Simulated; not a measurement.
**WGe+ (doublet): trial inputs and their diagnosis**

3 inputs are run for WGe+ (doublet) as typed; the log has to tell whether the result can be used and what must change.

The runs use an electronic-structure code, Gaussian basis; the settings change from run to run.

7 further runs of the same task are left out: 4 that didn't finish, 3 set aside as unsound or not needed.

### 1 What is computed

The geometry is a PBE0/def2-TZVP stationary point (not a proven minimum). No spin-orbit coupling is included. Elements past krypton take def2 core potentials. The filled d shell of Ge may be among the frozen orbitals whatever the setting's name suggests; the logs give the count.

2 atoms, charge 1, spin multiplicity 2.

Atoms are counted from 1 here; the program's logs count them from 0.

Bond lengths: W1–Ge2 2.450 Å.

Geometry (Å):

```
atom   x (Å)   y (Å)   z (Å)
  W1  0.0000  0.0000  0.0000
 Ge2  0.0000  0.0000  2.4498
```

### 2 Try 1

Input file in.yaml:

```yaml
crystal:
  periodic: [false, false, false]
  atoms:
    - {symbol: W, position_ang: [0.000000, 0.000000, 0.000000]}
    - {symbol: Ge, position_ang: [0.000000, 0.000000, 2.449800]}
basis:
  gaussian: {orbitals: def2-SVP}
total_charge: 1
magnetization: {spin_polarized: false, initial_magnetization: 1}
correlation: {active_space: {window: {electrons: 3, orbitals: 3}, places: [1, 2]}}
```

Command:

```bash
$ dft run in.yaml --threads 1 --pin off --events-out ev --progress --plain --max-ram 2393MiB
```

The program printed:

```text
Error: invalid value for `correlation.active_space`: name one of window, places and ras
```

Wall time 0.03 s (1 thread of Arm Neoverse V2, shared host).

What is wrong: The run was refused. The active space is defined twice. To mend it, keep one definition.

### 3 Try 2

Input file in.yaml:

```yaml
crystal:
  periodic: [false, false, false]
  atoms:
    - {symbol: W, position_ang: [0.000000, 0.000000, 0.000000]}
    - {symbol: Ge, position_ang: [0.000000, 0.000000, 2.449800]}
basis:
  gaussian: {orbitals: def2-SVP}
total_charge: 1
magnetization: {spin_polarized: false, initial_magnetization: 1}
correlation: {method: ccsd_t, frozen_orbitals: {W: 20}}
scf: {lower_state_search: full}
```

Same command.

The program printed:

```text
Functional definition: HF
  name "HF"
  cite "Fock, Z. Phys. 61, 126 (1930) doi:10.1007/BF01340294"
  parent pbe
  exchange = exact_x
  correlation = 0
Error: "frozen_orbitals" has no count for Ge
```

Wall time 0.03 s (1 thread of Arm Neoverse V2, shared host).

**Diagnosis.** The run was refused. The frozen-orbital counts are incomplete or too large. Fix: leave frozen_orbitals out, or give each element a count that its core has.

### 4 Try 3

Input file in.yaml:

```yaml
crystal:
  periodic: [false, false, false]
  atoms:
    - {symbol: W, position_ang: [0.000000, 0.000000, 0.000000]}
    - {symbol: Ge, position_ang: [0.000000, 0.000000, 1.296434]}
basis:
  gaussian: {orbitals: def2-SVP}
total_charge: 1
magnetization: {spin_polarized: false, initial_magnetization: 1}
correlation: {method: ccsd, electrons: outside_noble_gas}
scf: {omitted_lower_state_checks: [cluster_reference]}
```

Launched as before.

The program printed, shortened:

```text
Functional definition: HF
  name "HF"
  cite "Fock, Z. Phys. 61, 126 (1930) doi:10.1007/BF01340294"
  parent pbe
[...]
638 factors; integrals over basis functions are off by at most 1.0e-3 eV
[...]
mean field -58208.88680533 eV, -2139.1371346954 hartree, gradient 4.8e-6 eV, S^2 0.750000; 13 other end points of the search recorded, 0 dependent functions left out
18 core orbitals not correlated: weight in the atoms' cores, before any rotation towards them, 0.989 or more for the frozen orbitals, at most 0.008 for the correlated occupied ones
reference -58208.88680533 eV, -2139.1371346954 hartree; 5, 4 occupied and 41, 42 virtual orbitals, 638 factors
second order -4.69452772 eV of doubles, -0.00553212 eV of singles
cycle   1  -4.81509013 eV  change   -1.1e-1 eV  update   7.3e-2
[...]
cycle  12  -5.10335197 eV  change   -2.0e-6 eV  update   6.8e-6
Total energy: -58213.99015731 eV, -2139.3246794212 hartree
Checks for a lower state left out: cluster_reference
```

It took 7 s on 1 thread of Arm Neoverse V2, shared host.

Diagnosis: The run converged, which proves nothing about the input. The coordinates are scaled by the bohr-ångström factor. The shortest distance is 1.30 Å, against 2.45 Å in the geometry of step 1. Its energy belongs to another geometry. Fix: restore the coordinates in ångström.

### 5 Summary

```
try                     level      ended                                                   cause    time
  1      CASSCF(3,3)/def2-SVP    refused                       the active space is defined twice  0.03 s
  2  CCSD(T) on ROHF/def2-SVP    refused   the frozen-orbital counts are incomplete or too large  0.03 s
  3     CCSD on ROHF/def2-SVP  converged  the coordinates are scaled by the bohr-ångström factor     7 s
```

2 refused, 1 converged. The input that converges on a wrong geometry or spin is the dangerous one: no error points at it, so geometry and ⟨S²⟩ have to be checked.
